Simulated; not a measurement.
# ScPd: stress in a strained cell

Aim: deform ScPd (equal xx and yy strain of -1 %) and compute stress, forces and field gradients with LAPW, PAW and all-electron datasets made for the crystal.

Computed with an electronic-structure code (DFT PBEsol, scalar-relativistic, unless a step's input says otherwise).

### Step 1. The system as given

The structure is cubic, space group Pm-3m (No. 221). Conventional cell: a = 3.283 Å, b = 3.283 Å, c = 3.283 Å, α = 90.00°, β = 90.00°, γ = 90.00°. Sc (site symmetry m-3m) is surrounded by 8 Pd at 2.84 Å. Pd (site symmetry m-3m) has 8 Sc at 2.84 Å as nearest neighbours.

As a file:

```cif
data_structure
_symmetry_space_group_name_H-M 'Pm-3m'
_symmetry_Int_Tables_number 221
_cell_length_a 3.2830
_cell_length_b 3.2830
_cell_length_c 3.2830
_cell_angle_alpha 90.000
_cell_angle_beta 90.000
_cell_angle_gamma 90.000
_cell_volume 35.38
loop_
_atom_site_label
_atom_site_type_symbol
_atom_site_symmetry_multiplicity
_atom_site_Wyckoff_symbol
_atom_site_fract_x
_atom_site_fract_y
_atom_site_fract_z
_atom_site_occupancy
Sc1 Sc 1 b 0.50000 0.50000 0.50000 1
Pd1 Pd 1 a 0.00000 0.00000 0.00000 1
```

The file gives the conventional cell by its symmetry; the runs use the cell typed in the input.

Atoms are numbered in the order of the input: Sc1, Pd2.

### Step 2. The deformed structure

Space group Pm-3m before, P4/mmm after.

### Step 3. LAPW, all electrons

Input file input.yaml:

```yaml
crystal:
  lattice:
    - [3.25017, 0.0, 0.0]
    - [0.0, 3.25017, 0.0]
    - [0.0, 0.0, 3.283]
  atoms:
    - { symbol: Sc, position: [0.5, 0.5, 0.5] }
    - { symbol: Pd, position: [0.0, 0.0, 0.0] }
kpoints:
  mp_grid: { grid: [12, 12, 12] }
  band_path:
    path:
      - [0.0, 0.0, 0.0]
      - [0.0, 0.5, 0.0]
      - [0.5, 0.5, 0.0]
      - [0.0, 0.0, 0.0]
      - [0.0, 0.0, 0.5]
      - [0.0, 0.5, 0.5]
      - [0.5, 0.5, 0.5]
      - [0.0, 0.0, 0.5]
      - [0.0, 0.5, 0.0]
    npoints: 5
scf:
  occupations: { method: fermi_dirac, width: 0.05 }
hamiltonian:
  xc: pbesol
  pseudopotentials: { kind: all_electron, lapw: { basis_error: 0.00025 } }
output:
  forces: true
  stress: true
  eigenvalues: true
```

The run is started by

```
dft run input.yaml --threads 1 --pin off --max-ram 3072MiB --backend cpu --events-out ev --progress --plain --runs-dir out
```

The program printed (excerpt; [...] marks lines left out):

```text
LAPW: plane waves up to 8.469 Å⁻¹, error target 2.5e-4 eV per atom; small_component_spin mean_spin; Sc in spheres of 1.376 Å, 17 of its electrons in bands, Dirac shells []; Pd in spheres of 1.448 Å, 28 of its electrons in bands, Dirac shells []
[...]
Pseudopotentials: kind: all_electron
Pseudopotential: Sc, LAPW, valence charge 17, Koelling and Harmon's equation, gaussian nucleus
Pseudopotential: Pd, LAPW, valence charge 28, Koelling and Harmon's equation, gaussian nucleus
Functional definition: PBEsol
[...]
Crystal: 2 atoms, lattice volume = 34.680 Å³
Basis set: ecut = 273.2823722582134 eV, 365 PW (Γ), exchange–correlation at level 2
Bands: 27, of which v1, the nominal top of the filled ones, is band 23 counted from 1 (22 counted from 0)
Symmetry: 16 space group operations
Space group: P4/mmm (ITA 123), of the structure as read, at distance tolerance 3.3e-5 Å
k-points: 196 of 1728
[...]
SCF iter   1: F=—  HF=-158017.520716 eV  |F-HF|=—  |Δ(HF+E_count)|=         —  Δρ=1.24e-1  dr2=9.56e0  ethr=2.12e-2  ⟨swp⟩=2.0  Hψ=33137  notcnv=0
[...]
the basis was enlarged: its passes take 443.3 KiB over the memory plan, 1 of 1 planned eigensolver slots
[...]
SCF iter  12: F=-158013.415795 eV  HF=-158013.415795 eV  |F-HF|=1.69e-8  |Δ(HF+E_count)|=   9.40e-9  Δρ=4.65e-6  dr2=6.69e-9  ethr=3.08e-10  ⟨swp⟩=2.0  Hψ=16060  notcnv=0
[...]
NSCF: frozen V_eff on 41 k-points
SCF converged after 12 iterations
Free energy (F): -158013.415795 eV
[...]
E sigma→0 (E₀):  -158013.409784 eV
Entropy (-TS):   -0.012023 eV (-6.012 meV/atom)
Fermi energy:    16.680516 eV
[...]
--- Forces (eV/Å), atoms counted from 1 ---
  atom   1  Sc     0.00000000     0.00000000     0.00000000
  atom   2  Pd    -0.00000000    -0.00000000     0.00000000
[...]
--- Stress (GPa, compression-positive) ---
        1.014743       0.000000       0.000000
        0.000000       1.014743       0.000000
        0.000000       0.000000       0.304820
  P = ⅓ Tr σ = 0.7781 GPa (7.781 kbar)
--- Band table (eV; the first three rows and the last of 196) ---
[...]
```

It took 70 s on 1 thread of Intel Xeon Platinum 8375C at 2.90GHz (Ice Lake), shared host; peak memory 0.84 GiB.

Result: pressure 0.78 GPa; no gap.

### Step 4. Frozen-core PAW

Input file input.yaml:

```yaml
crystal:
  lattice:
    - [3.25017, 0.0, 0.0]
    - [0.0, 3.25017, 0.0]
    - [0.0, 0.0, 3.283]
  atoms:
    - { symbol: Sc, position: [0.5, 0.5, 0.5] }
    - { symbol: Pd, position: [0.0, 0.0, 0.0] }
kpoints:
  mp_grid: { grid: [12, 12, 12] }
scf:
  occupations: { method: fermi_dirac, width: 0.05 }
hamiltonian:
  xc: pbesol
  pseudopotentials: { kind: paw }
output:
  forces: true
  stress: true
  eigenvalues: true
  efg: { contact_densities: true }
```

The run is started by

```
dft run input.yaml --threads 1 --pin off --max-ram 3072MiB --backend cpu --events-out ev --progress --plain --runs-dir out
```

The program printed (excerpt; [...] marks lines left out):

```text
Pd: output.efg is read without spin–orbit coupling, which moves field gradients at and beside such atoms by some per cent and up to a factor of two; PAW files take it under magnetization.noncollinear and magnetization.spin_orbit
[...]
Pseudopotentials: kind: paw
Pseudopotential: Sc, paw, valence charge 11, recommended cutoff 420 eV (normal)
Pseudopotential: Pd, paw, valence charge 18, recommended cutoff 420 eV (normal)
[... 1 set-up line as earlier in the session ...]
[...]
Crystal: 2 atoms, lattice volume = 34.680 Å³
Basis set: ecut = 420 eV, 691 PW (Γ), exchange–correlation on 48×48×48 points (8 copies of the dense FFT grid, shifted against one another)
Bands: 19, of which v1, the nominal top of the filled ones, is band 15 counted from 1 (14 counted from 0)
[... 2 set-up lines as earlier in the session ...]
k-points: 196 of 1728
[...]
  atom   1  Sc     0.00000000     0.00000000     0.00000000
  atom   2  Pd    -0.00000000    -0.00000000     0.00000000
[...]
--- Stress (GPa, compression-positive) ---
        1.017413       0.000000       0.000000
        0.000000       1.017413       0.000000
        0.000000       0.000000       0.308089
  P = ⅓ Tr σ = 0.7810 GPa (7.810 kbar)
--- PAW observables at the nuclei: V_zz in 10²¹ V/m², potentials from the cell's mean, atoms counted from 1 ---
  atom   1  Sc V_zz =    -0.057530   η = 0.0000   by run symmetry: allowed
            electrostatic potential = -2375.139835 V   contact ρ = 48432.054011 e/Å³
  atom   2  Pd V_zz =    +0.161663   η = 0.0000   by run symmetry: allowed
            electrostatic potential = -7249.942223 V   contact ρ = 864388.212379 e/Å³
--- Band table (eV; the first three rows and the last of 196) ---
  k-point 0: bands = ["-69.1660", "-34.8990", "-34.8946", "-34.8946", "-33.8422", "-12.4604", "-12.4517", "-12.4517", "8.8518", "10.9168", "10.9240", "12.8164", "12.8164", "12.8597", "16.8999", "16.9658", "19.0992", "19.0992", "19.1057"]
[...]
```

Run time: 6 s. Hardware: 1 thread of Intel Xeon Platinum 8375C at 2.90GHz (Ice Lake), shared host; peak memory 0.48 GiB.

Read from it: pressure 0.78 GPa; no gap; Vzz Sc1 -0.06 (η = 0.00), Pd2 0.16 (η = 0.00) (10²¹ V/m²).

### Step 5. Datasets made for this crystal

input.yaml: that of step 4 with these lines changed.

```diff
@@ -14,3 +14,3 @@
   xc: pbesol
-  pseudopotentials: { kind: paw }
+  pseudopotentials: { kind: all_electron, datasets: crystal }
 output:
```

The run is started by

```
dft run input.yaml --threads 1 --pin off --max-ram 3072MiB --backend cpu --events-out ev --progress --plain --runs-dir out
```

The program printed (excerpt; [...] marks lines left out):

```text
[...]
band count auto-derived: 21 (N_el = 29.0; filled up to band 15; 19 by the electrons, moments and atoms)
Pd: output.efg is read without spin–orbit coupling, which moves field gradients at and beside such atoms by some per cent and up to a factor of two; PAW files take it under magnetization.noncollinear and magnetization.spin_orbit
[...]
[... 1 set-up line as earlier in the session ...]
Pseudopotential: Sc, paw, valence charge 11, recommended cutoff 260 eV (normal), Koelling and Harmon's equation, gaussian nucleus
Pseudopotential: Pd, paw, valence charge 18, recommended cutoff 260 eV (normal), Koelling and Harmon's equation, gaussian nucleus
[... 1 set-up line as earlier in the session ...]
[...]
Crystal: 2 atoms, lattice volume = 34.680 Å³
Basis set: ecut = 260 eV, 341 PW (Γ), exchange–correlation on 36×36×36 points (8 copies of the dense FFT grid, shifted against one another)
[...]
  atom   1  Sc     0.00000000     0.00000000     0.00000000
  atom   2  Pd     0.00000000     0.00000000     0.00000000
[...]
--- Stress (GPa, compression-positive) ---
        1.015471       0.000000       0.000000
        0.000000       1.015471       0.000000
        0.000000       0.000000       0.305923
  P = ⅓ Tr σ = 0.7790 GPa (7.790 kbar)
--- PAW observables at the nuclei: V_zz in 10²¹ V/m², potentials from the cell's mean, atoms counted from 1 ---
  atom   1  Sc V_zz =    -0.057860   η = 0.0000   by run symmetry: allowed
            electrostatic potential = -2373.700762 V   contact ρ = 48477.419824 e/Å³
  atom   2  Pd V_zz =    +0.161261   η = 0.0000   by run symmetry: allowed
            electrostatic potential = -7248.151361 V   contact ρ = 864390.439462 e/Å³
--- Band table (eV; the first three rows and the last of 196) ---
  k-point 0: bands = ["-68.2148", "-33.9521", "-33.9478", "-33.9478", "-32.9057", "-11.5218", "-11.5131", "-11.5131", "9.7897", "11.8527", "11.8599", "13.7548", "13.7548", "13.7981", "17.8385", "17.9044", "20.0368", "20.0368", "20.0433"]
[...]
```

It took 24 s on 1 thread of Intel Xeon Platinum 8375C at 2.90GHz (Ice Lake), shared host; peak memory 0.7 GiB.

Read from it: pressure 0.78 GPa; Vzz Sc1 -0.06 (η = 0.00), Pd2 0.16 (η = 0.00) (10²¹ V/m²).

### Step 6. Stress and forces compared

Stress (GPa, compression positive):

```tsv
method	xx	yy	zz	yz	xz	xy
LAPW	1.01	1.01	0.30	0.00	0.00	0.00
PAW	1.02	1.02	0.31	0.00	0.00	0.00
crystal datasets	1.02	1.02	0.31	0.00	0.00	0.00
```

```
          method  pressure (GPa)  Vzz Sc1 (10²¹ V/m²)  Vzz Pd2 (10²¹ V/m²)  SCF cycles, all passes
            LAPW            0.78                    –                    –                      12
             PAW            0.78                -0.06                 0.16                       6
crystal datasets            0.78                -0.06                 0.16                       9
```

### Step 7. Results

| quantity | value |
| --- | --- |
| pressure | LAPW 0.78, PAW 0.78, crystal datasets 0.78 GPa |
| largest shear or deviatoric stress (LAPW) | 0.47 GPa |

The largest part of the stress beyond the pressure is 0.47 GPa in size, in the zz component; the atoms are carried along and not relaxed. No run of the undeformed cell stands beside it, so the pressure holds what the given cell had before the change. PAW: stress within 0.01 GPa of LAPW. Crystal datasets: stress within 0.01 GPa of LAPW.
